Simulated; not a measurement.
# GeCP (doublet): correlated methods under varied settings at a displaced geometry (v2)

Aim: run GeCP (doublet) at one geometry under a spread of methods and options, and see what each costs and gives.

Computed with an electronic-structure code, Gaussian basis. Level: the settings change from run to run.

20 further runs of the same task are left out: 11 that didn't finish, 9 set aside as unsound or not needed. Runs told in other sessions of the task aren't counted.

## 1. The geometry

The geometry is a PBE0/def2-TZVP stationary point (not a proven minimum) with its atoms shifted at random (size 0.100 Å). No spin-orbit coupling is included. The filled d shell of Ge may be among the frozen orbitals whatever the setting's name suggests.

3 atoms, charge 0, spin multiplicity 2.

Atoms are counted from 1 here; the program's logs count them from 0.

Bond lengths: Ge1–C2 1.853 Å, C2–P3 1.584 Å. Angles: Ge1–C2–P3 172.0°.

As a file:

```xyz
3
CGeP
Ge    0.08438    0.00522    1.75790
C    -0.08050    0.01360   -0.08811
P    -0.00388   -0.01883   -1.66979
```

## 2. BCCD(T) on ROHF/cc-pVDZ

in.yaml reads:

```yaml
crystal:
  periodic: [false, false, false]
  atoms:
    - {symbol: Ge, position_ang: [0.084376, 0.005225, 1.757898]}
    - {symbol: C, position_ang: [-0.080498, 0.013599, -0.088109]}
    - {symbol: P, position_ang: [-0.003878, -0.018825, -1.669789]}
basis:
  gaussian: {orbitals: cc-pVDZ}
magnetization: {spin_polarized: false, initial_magnetization: 1}
correlation: {method: bccd_t, electrons: outside_noble_gas}
scf: {lower_state_search: off}
```

The run is started by

```sh
$ dft run in.yaml --threads 1 --pin off --events-out ev --progress --plain --max-ram 2393MiB
```

The log of the run:

```text
Functional definition: HF
  name "HF"
  cite "Fock, Z. Phys. 61, 126 (1930) doi:10.1007/BF01340294"
  parent pbe
  exchange = exact_x
  correlation = 0
these checks for a lower state are left out or cut short: stability, starts, cluster_reference, orbital_swaps, neighbouring_geometries, increment
654 factors; integrals over basis functions are off by at most 1.2e-3 eV
mean field evaluation 1: about -66771.0916 eV, gradient 2.1e1 eV
mean field evaluation 2: about -66771.0974 eV, gradient 2.1e1 eV
mean field evaluation 4: about -66772.7643 eV, gradient 2.7e0 eV
mean field evaluation 8: about -66772.8878 eV, gradient 8.4e-2 eV
mean field -66772.88801663 eV, -2453.8583743222 hartree, gradient 2.5e-6 eV, S^2 0.750000; 0 other end points of the search recorded, 0 dependent functions left out
20 core orbitals not correlated: weight in the atoms' cores, before any rotation towards them, 0.999 or more for the frozen orbitals, at most 0.001 for the correlated occupied ones
reference -66772.88801663 eV, -2453.8583743222 hartree; 7, 6 occupied and 32, 33 virtual orbitals, 654 factors
second order -8.18092372 eV of doubles, -0.06490785 eV of singles
cycle   1  -8.33563759 eV  change   -8.7e-2 eV  update   1.2e-1
cycle   2  -8.73729871 eV  change   -4.0e-1 eV  update   4.3e-2
cycle   3  -8.82283166 eV  change   -8.6e-2 eV  update   2.5e-2
cycle   4  -8.83704019 eV  change   -1.4e-2 eV  update   1.5e-2
cycle   5  -8.83721609 eV  change   -1.8e-4 eV  update   1.0e-2
cycle   6  -8.83307453 eV  change    4.1e-3 eV  update   5.7e-3
cycle   7  -8.83295359 eV  change    1.2e-4 eV  update   2.9e-3
cycle   8  -8.83271116 eV  change    2.4e-4 eV  update   1.4e-3
cycle   9  -8.83265316 eV  change    5.8e-5 eV  update   7.4e-4
cycle  10  -8.83271963 eV  change   -6.6e-5 eV  update   4.4e-4
cycle  11  -8.83281059 eV  change   -9.1e-5 eV  update   2.3e-4
cycle  12  -8.83276906 eV  change    4.2e-5 eV  update   1.1e-4
cycle  13  -8.83285015 eV  change   -8.1e-5 eV  update   5.3e-5
cycle  14  -8.83280794 eV  change    4.2e-5 eV  update   2.9e-5
cycle  15  -8.83281072 eV  change   -2.8e-6 eV  update   1.7e-5
cycle  16  -8.83281411 eV  change   -3.4e-6 eV  update   9.7e-6
perturbative correction -0.52652443 eV, -0.0193494157 hartree
Total energy: -66782.24735517 eV, -2454.2023236694 hartree
Checks for a lower state left out: stability, starts, cluster_reference, orbital_swaps, neighbouring_geometries, increment
```

It took 2.4 s on 1 thread of Arm Neoverse V1, shared host.

From the report: correlation -9.3593 eV; largest double amplitude 0.08.

## 3. CCSD(T) on ROHF/cc-pVDZ

Changes to in.yaml since step 2:

```diff
@@ -7,5 +7,6 @@
 basis:
-  gaussian: {orbitals: cc-pVDZ}
+  gaussian: {orbitals: cc-pVDZ, point_charges: [{charge: 0.50, position_ang: [4.254, -0.260, 0.084]}]}
 magnetization: {spin_polarized: false, initial_magnetization: 1}
-correlation: {method: bccd_t, electrons: outside_noble_gas}
+hamiltonian: {pseudopotentials: {relativity: none}}
+correlation: {method: ccsd_t, electrons: outside_noble_gas}
 scf: {lower_state_search: off}
```

The command is unchanged.

The log of the run:

```text
Functional definition: HF
  name "HF"
  cite "Fock, Z. Phys. 61, 126 (1930) doi:10.1007/BF01340294"
  parent pbe
  exchange = exact_x
  correlation = 0
these checks for a lower state are left out or cut short: stability, starts, cluster_reference, orbital_swaps, neighbouring_geometries, increment
654 factors; integrals over basis functions are off by at most 1.2e-3 eV
mean field evaluation 1: about -66771.1220 eV, gradient 2.2e1 eV
mean field evaluation 2: about -66771.1279 eV, gradient 2.2e1 eV
mean field evaluation 4: about -66772.8294 eV, gradient 2.7e0 eV
mean field evaluation 8: about -66772.9522 eV, gradient 8.5e-2 eV
mean field -66772.95241629 eV, -2453.8607409660 hartree, gradient 1.9e-6 eV, S^2 0.750000; 0 other end points of the search recorded, 0 dependent functions left out
20 core orbitals not correlated: weight in the atoms' cores, before any rotation towards them, 0.999 or more for the frozen orbitals, at most 0.001 for the correlated occupied ones
reference -66772.95241629 eV, -2453.8607409660 hartree; 7, 6 occupied and 32, 33 virtual orbitals, 654 factors
second order -8.17042744 eV of doubles, -0.06536480 eV of singles
cycle   1  -8.30349191 eV  change   -6.5e-2 eV  update   1.1e-1
cycle   2  -8.71759875 eV  change   -4.1e-1 eV  update   4.2e-2
cycle   3  -8.82867403 eV  change   -1.1e-1 eV  update   2.3e-2
cycle   4  -8.84221764 eV  change   -1.4e-2 eV  update   1.1e-2
cycle   5  -8.84287722 eV  change   -6.6e-4 eV  update   5.5e-3
cycle   6  -8.84371147 eV  change   -8.3e-4 eV  update   3.0e-3
cycle   7  -8.84470761 eV  change   -1.0e-3 eV  update   1.2e-3
cycle   8  -8.84484676 eV  change   -1.4e-4 eV  update   4.7e-4
cycle   9  -8.84479058 eV  change    5.6e-5 eV  update   2.4e-4
cycle  10  -8.84483329 eV  change   -4.3e-5 eV  update   1.0e-4
cycle  11  -8.84487382 eV  change   -4.1e-5 eV  update   4.7e-5
cycle  12  -8.84485683 eV  change    1.7e-5 eV  update   2.1e-5
cycle  13  -8.84486668 eV  change   -9.9e-6 eV  update   1.0e-5
perturbative correction -0.50276801 eV, -0.0184763834 hartree
Total energy: -66782.30005098 eV, -2454.2042602047 hartree
Checks for a lower state left out: stability, starts, cluster_reference, orbital_swaps, neighbouring_geometries, increment
```

Wall time 1.9 s (1 thread of Arm Neoverse V1, shared host).

From the report: correlation -9.3476 eV; T1 0.033; largest double amplitude 0.08.

## 4. CCSD on ROHF/STO-3G

in.yaml reads:

```yaml
crystal:
  periodic: [false, false, false]
  atoms:
    - {symbol: Ge, position_ang: [0.084376, 0.005225, 1.757898]}
    - {symbol: C, position_ang: [-0.080498, 0.013599, -0.088109]}
    - {symbol: P, position_ang: [-0.003878, -0.018825, -1.669789]}
basis:
  gaussian: {orbitals: STO-3G}
magnetization: {spin_polarized: false, initial_magnetization: 1}
correlation: {method: ccsd, electrons: outside_noble_gas, diis_vectors: 4}
output: {forces: true}
```

Launched as before.

The log of the run:

```text
Functional definition: HF
  name "HF"
  cite "Fock, Z. Phys. 61, 126 (1930) doi:10.1007/BF01340294"
  parent pbe
  exchange = exact_x
  correlation = 0
335 factors; integrals over basis functions are off by at most 2.1e-5 eV
mean field evaluation 1: about -66012.1499 eV, gradient 7.8e0 eV
mean field evaluation 2: about -66012.1689 eV, gradient 7.8e0 eV
mean field evaluation 4: about -66012.7345 eV, gradient 1.7e0 eV
mean field evaluation 8: about -66012.8247 eV, gradient 1.5e-1 eV
mean field evaluation 16: about -66012.8253 eV, gradient 1.4e-7 eV
mean field evaluation 32: about -66012.8253 eV, gradient 4.5e-4 eV
mean field evaluation 64: about -66012.8248 eV, gradient 1.3e-2 eV
mean field evaluation 96: about -66012.8253 eV, gradient 3.7e-3 eV
mean field evaluation 128: about -66009.1902 eV, gradient 1.2e-1 eV
mean field evaluation 160: about -66012.5827 eV, gradient 4.1e0 eV
mean field evaluation 192: about -66003.5809 eV, gradient 5.8e0 eV
mean field evaluation 224: about -66009.1710 eV, gradient 2.0e-2 eV
mean field evaluation 256: about -66009.1867 eV, gradient 2.9e-2 eV
mean field evaluation 288: about -66007.4706 eV, gradient 1.2e1 eV
mean field evaluation 320: about -66009.1907 eV, gradient 1.7e-2 eV
mean field -66012.82531719 eV, -2425.9265853066 hartree, gradient 5.7e-9 eV, S^2 0.750000; 8 other end points of the search recorded, 0 dependent functions left out
mean field evaluation 352: about -66013.3812 eV, gradient 1.4e0 eV
mean field evaluation 384: about -66013.2897 eV, gradient 1.3e0 eV
mean field evaluation 416: about -66013.1548 eV, gradient 5.7e-1 eV
mean field evaluation 448: about -66013.1610 eV, gradient 2.6e-1 eV
mean field evaluation 480: about -66013.9112 eV, gradient 4.2e-3 eV
mean field evaluation 512: about -66013.9005 eV, gradient 9.7e-2 eV
mean field evaluation 544: about -66012.6983 eV, gradient 1.3e0 eV
determinant -66012.82531719 eV, -2425.9265853066 hartree, with singles and doubles -66017.92161048 eV, -2426.1138706307 hartree
determinant -66012.81581246 eV, -2425.9262360143 hartree, with singles and doubles -66017.91446319 eV, -2426.1136079727 hartree
determinant -66012.82531719 eV, -2425.9265853066 hartree, with singles and doubles -66017.92621716 eV, -2426.1140399229 hartree
determinant -66012.81581246 eV, -2425.9262360143 hartree, with singles and doubles -66017.91903408 eV, -2426.1137759497 hartree
unrestricted determinant -66013.90651161 eV, -2425.9663184687 hartree, S^2 1.6861
20 core orbitals not correlated, not the lowest: weight in the atoms' cores, before any rotation towards them, 0.697 or more for the frozen orbitals, at most 0.313 for the correlated occupied ones
reference -66012.82531719 eV, -2425.9265853066 hartree; 7, 6 occupied and 5, 6 virtual orbitals, 335 factors
second order -4.89530316 eV of doubles, -0.03135681 eV of singles
cycle   1  -5.10090002 eV  change   -5.5e-8 eV  update   3.7e-6
cycle   2  -5.10090249 eV  change   -2.5e-6 eV  update   3.1e-6
cycle   3  -5.10090161 eV  change    8.7e-7 eV  update   1.7e-6
cycle   4  -5.10090070 eV  change    9.1e-7 eV  update   8.7e-7
cycle   5  -5.10090065 eV  change    5.5e-8 eV  update   3.5e-7
cycle   6  -5.10090086 eV  change   -2.1e-7 eV  update   1.7e-7
cycle   7  -5.10090088 eV  change   -2.1e-8 eV  update   8.8e-8
cycle   8  -5.10090084 eV  change    3.6e-8 eV  update   4.8e-8
cycle   9  -5.10090081 eV  change    2.8e-8 eV  update   3.6e-8
cycle  10  -5.10090085 eV  change   -3.9e-8 eV  update   2.9e-8
cycle  11  -5.10090083 eV  change    2.3e-8 eV  update   2.7e-8
cycle  12  -5.10090085 eV  change   -2.3e-8 eV  update   1.9e-8
cycle  13  -5.10090084 eV  change    1.4e-8 eV  update   1.7e-8
cycle  14  -5.10090085 eV  change   -1.3e-8 eV  update   1.3e-8
cycle  15  -5.10090084 eV  change    1.2e-8 eV  update   1.5e-8
cycle  16  -5.10090084 eV  change    1.2e-9 eV  update   9.7e-9
cycle  17  -5.10090084 eV  change   9.0e-10 eV  update   9.9e-9
cycle   1  -5.10090016 eV  update   1.3e-7
cycle   2  -5.10090021 eV  change   -5.2e-8 eV  update   5.6e-8
cycle   3  -5.10090008 eV  change    1.3e-7 eV  update   3.4e-8
cycle   4  -5.10090004 eV  change    3.9e-8 eV  update   1.8e-8
cycle   5  -5.10090002 eV  change    1.9e-8 eV  update   9.5e-9
cycle   6  -5.10090002 eV  change    6.0e-9 eV  update   5.0e-9
cycle   7  -5.10090002 eV  change   -3.3e-9 eV  update   2.8e-9
WARN: the results are in doubt because among natural orbitals full CI differs from the method by -0.113 eV
the calculation of the forces begins
Total energy: -66017.92621721 eV, -2426.1140399248 hartree
Atom 0 at     0.084376     0.005225     1.757898 Å, force    -0.226659     0.020583    -1.762246 eV/Å
Atom 1 at    -0.080498     0.013599    -0.088109 Å, force     0.372663    -0.062848     0.417277 eV/Å
Atom 2 at    -0.003878    -0.018825    -1.669789 Å, force    -0.146004     0.042265     1.344970 eV/Å
Dipole moment:     0.001933    -0.000669    -0.027199 e Å
In doubt: among natural orbitals full CI differs from the method by -0.113 eV
```

Wall time 6.5 s (1 thread of Arm Neoverse V1, shared host).

From the report: correlation -5.1009 eV; T1 0.037; largest double amplitude 0.13. Mind the lines of doubt at the end of the log.

## 5. BCCD(T) on ROHF/cc-pVDZ

Changes to in.yaml since step 4:

```diff
@@ -7,5 +7,6 @@
 basis:
-  gaussian: {orbitals: STO-3G}
+  gaussian: {orbitals: cc-pVDZ}
 magnetization: {spin_polarized: false, initial_magnetization: 1}
-correlation: {method: ccsd, electrons: outside_noble_gas, diis_vectors: 4}
+correlation: {method: bccd_t, electrons: outside_noble_gas}
+scf: {lower_state_search: off}
 output: {forces: true}
```

Launched as before.

The log of the run:

```text
Functional definition: HF
  name "HF"
  cite "Fock, Z. Phys. 61, 126 (1930) doi:10.1007/BF01340294"
  parent pbe
  exchange = exact_x
  correlation = 0
these checks for a lower state are left out or cut short: starts, cluster_reference, orbital_swaps, neighbouring_geometries, increment
654 factors; integrals over basis functions are off by at most 1.2e-3 eV
mean field evaluation 1: about -66771.0916 eV, gradient 2.1e1 eV
mean field evaluation 2: about -66771.0974 eV, gradient 2.1e1 eV
mean field evaluation 4: about -66772.7643 eV, gradient 2.7e0 eV
mean field evaluation 8: about -66772.8878 eV, gradient 8.4e-2 eV
mean field evaluation 16: about -66772.8880 eV, gradient 5.4e-9 eV
mean field -66772.88801663 eV, -2453.8583743222 hartree, gradient 5.8e-9 eV, S^2 0.750000; 0 other end points of the search recorded, 0 dependent functions left out
20 core orbitals not correlated: weight in the atoms' cores, before any rotation towards them, 0.999 or more for the frozen orbitals, at most 0.001 for the correlated occupied ones
reference -66772.88801663 eV, -2453.8583743222 hartree; 7, 6 occupied and 32, 33 virtual orbitals, 654 factors
second order -8.18092369 eV of doubles, -0.06490785 eV of singles
cycle   1  -8.33563758 eV  change   -8.7e-2 eV  update   1.2e-1
cycle   2  -8.73729863 eV  change   -4.0e-1 eV  update   4.3e-2
cycle   3  -8.82283164 eV  change   -8.6e-2 eV  update   2.5e-2
cycle   4  -8.83704021 eV  change   -1.4e-2 eV  update   1.5e-2
cycle   5  -8.83721590 eV  change   -1.8e-4 eV  update   1.0e-2
cycle   6  -8.83307450 eV  change    4.1e-3 eV  update   5.7e-3
cycle   7  -8.83295358 eV  change    1.2e-4 eV  update   2.9e-3
cycle   8  -8.83271113 eV  change    2.4e-4 eV  update   1.4e-3
cycle   9  -8.83265303 eV  change    5.8e-5 eV  update   7.4e-4
cycle  10  -8.83271971 eV  change   -6.7e-5 eV  update   4.4e-4
cycle  11  -8.83281078 eV  change   -9.1e-5 eV  update   2.3e-4
cycle  12  -8.83276911 eV  change    4.2e-5 eV  update   1.1e-4
cycle  13  -8.83285003 eV  change   -8.1e-5 eV  update   5.3e-5
cycle  14  -8.83280793 eV  change    4.2e-5 eV  update   2.9e-5
cycle  15  -8.83281076 eV  change   -2.8e-6 eV  update   1.7e-5
cycle  16  -8.83281410 eV  change   -3.3e-6 eV  update   9.7e-6
cycle  17  -8.83281185 eV  change    2.2e-6 eV  update   4.3e-6
cycle  18  -8.83281336 eV  change   -1.5e-6 eV  update   2.0e-6
cycle  19  -8.83281400 eV  change   -6.3e-7 eV  update   1.1e-6
cycle  20  -8.83281405 eV  change   -5.7e-8 eV  update   5.8e-7
cycle  21  -8.83281402 eV  change    3.4e-8 eV  update   3.7e-7
cycle  22  -8.83281392 eV  change    9.5e-8 eV  update   2.4e-7
cycle  23  -8.83281403 eV  change   -1.0e-7 eV  update   1.4e-7
cycle  24  -8.83281403 eV  change   -5.4e-9 eV  update   8.4e-8
cycle  25  -8.83281404 eV  change   -5.0e-9 eV  update   4.9e-8
cycle  26  -8.83281404 eV  change   6.3e-10 eV  update   3.4e-8
cycle  27  -8.83281407 eV  change   -2.9e-8 eV  update   2.6e-8
cycle  28  -8.83281406 eV  change    7.7e-9 eV  update   2.3e-8
cycle  29  -8.83281406 eV  change  -3.5e-10 eV  update   2.0e-8
cycle  30  -8.83281406 eV  change    4.8e-9 eV  update   1.8e-8
cycle  31  -8.83281406 eV  change   -1.9e-9 eV  update   1.5e-8
cycle  32  -8.83281404 eV  change    1.5e-8 eV  update   1.5e-8
cycle  33  -8.83281404 eV  change    4.3e-9 eV  update   1.3e-8
cycle  34  -8.83281404 eV  change   -2.5e-9 eV  update   1.3e-8
cycle   1  -8.83281351 eV  update   1.2e-7
cycle   2  -8.83281358 eV  change   -7.1e-8 eV  update   3.9e-8
cycle   3  -8.83281353 eV  change    5.7e-8 eV  update   1.7e-8
cycle   4  -8.83281352 eV  change    8.5e-9 eV  update   8.3e-9
cycle   5  -8.83281352 eV  change   -4.2e-9 eV  update   4.8e-9
perturbative correction -0.52652123 eV, -0.0193492983 hartree
the calculation of the forces begins
Total energy: -66782.24735139 eV, -2454.2023235304 hartree
Atom 0 at     0.084376     0.005225     1.757898 Å, force     0.058960     0.002238     1.107552 eV/Å
Atom 1 at    -0.080498     0.013599    -0.088109 Å, force    -0.073313     0.015096     0.151507 eV/Å
Atom 2 at    -0.003878    -0.018825    -1.669789 Å, force     0.014354    -0.017334    -1.259059 eV/Å
Dipole moment:     0.014969    -0.002299     0.036024 e Å
Checks for a lower state left out: starts, cluster_reference, orbital_swaps, neighbouring_geometries, increment
```

Wall time 14 s (1 thread of Arm Neoverse V1, shared host).

From the report: correlation -9.3593 eV; largest double amplitude 0.08.

## 6. MRCISD+Q(relaxed)(5,4)/STO-3G

in.yaml reads:

```yaml
crystal:
  periodic: [false, false, false]
  atoms:
    - {symbol: Ge, position_ang: [0.084376, 0.005225, 1.757898]}
    - {symbol: C, position_ang: [-0.080498, 0.013599, -0.088109]}
    - {symbol: P, position_ang: [-0.003878, -0.018825, -1.669789]}
basis:
  gaussian: {orbitals: STO-3G}
magnetization: {spin_polarized: false, initial_magnetization: 1}
correlation: {method: fic_mrcisd_q_relaxed, electrons: valence, active_space: {window: {electrons: 5, orbitals: 4}}}
accuracy: high
```

Launched as before.

The log of the run:

```text
Functional definition: HF
  name "HF"
  cite "Fock, Z. Phys. 61, 126 (1930) doi:10.1007/BF01340294"
  parent pbe
  exchange = exact_x
  correlation = 0
476 factors; integrals over basis functions are off by at most 4.8e-9 eV
mean field evaluation 1: about -66012.1440 eV, gradient 7.8e0 eV
mean field evaluation 2: about -66012.1708 eV, gradient 7.7e0 eV
mean field evaluation 4: about -66012.7354 eV, gradient 1.7e0 eV
mean field evaluation 8: about -66012.8251 eV, gradient 1.6e-1 eV
mean field evaluation 16: about -66012.8044 eV, gradient 9.4e-1 eV
mean field evaluation 32: about -66012.8180 eV, gradient 1.1e-1 eV
mean field evaluation 64: about -66012.8160 eV, gradient 3.4e-6 eV
mean field -66012.82548489 eV, -2425.9265914694 hartree, gradient 2.3e-8 eV, S^2 0.750000; 6 other end points of the search recorded, 0 dependent functions left out
reference -66012.82548489 eV, -2425.9265914694 hartree; 27, 26 occupied and 5, 6 virtual orbitals, 476 factors
state -66014.00575711 eV, -2425.9699656734 hartree
contracted CI cycle   1: correlation 0.00000000 eV, 0.0000000000 hartree, residual 1.23e1 eV
contracted CI cycle   2: correlation -3.36030778 eV, -0.1234890333 hartree, residual 3.17e0 eV
contracted CI cycle   3: correlation -3.67237553 eV, -0.1349573113 hartree, residual 1.27e0 eV
contracted CI cycle   4: correlation -3.72568254 eV, -0.1369163080 hartree, residual 4.08e-1 eV
contracted CI cycle   5: correlation -3.73053950 eV, -0.1370947981 hartree, residual 1.64e-1 eV
contracted CI cycle   6: correlation -3.73143755 eV, -0.1371278006 hartree, residual 6.63e-2 eV
contracted CI cycle   7: correlation -3.73158889 eV, -0.1371333623 hartree, residual 3.01e-2 eV
contracted CI cycle   8: correlation -3.73161856 eV, -0.1371344527 hartree, residual 1.38e-2 eV
contracted CI cycle   9: correlation -3.73162536 eV, -0.1371347027 hartree, residual 7.03e-3 eV
contracted CI cycle  10: correlation -3.73162695 eV, -0.1371347612 hartree, residual 3.57e-3 eV
contracted CI cycle  11: correlation -3.73162731 eV, -0.1371347741 hartree, residual 1.99e-3 eV
contracted CI cycle  12: correlation -3.73162741 eV, -0.1371347781 hartree, residual 8.73e-4 eV
contracted CI cycle  13: correlation -3.73162744 eV, -0.1371347791 hartree, residual 3.74e-4 eV
contracted CI cycle  14: correlation -3.73162745 eV, -0.1371347792 hartree, residual 1.50e-4 eV
contracted CI cycle  15: correlation -3.73162745 eV, -0.1371347792 hartree, residual 5.05e-5 eV
contracted CI cycle  16: correlation -3.73162745 eV, -0.1371347793 hartree, residual 1.74e-5 eV
contracted CI cycle  17: correlation -3.73162745 eV, -0.1371347793 hartree, residual 6.93e-6 eV
state -66014.00575711 eV, -2425.9699656734 hartree; corrected -66018.18207406 eV, -2426.1234424908 hartree
Total energy: -66018.18207406 eV, -2426.1234424908 hartree
```

It took 7.5 s on 1 thread of Arm Neoverse V1, shared host.

From the report: 12 determinants; active occupations 2.00, 1.87, 1.00, 0.13.

[end of part 1 of 2]
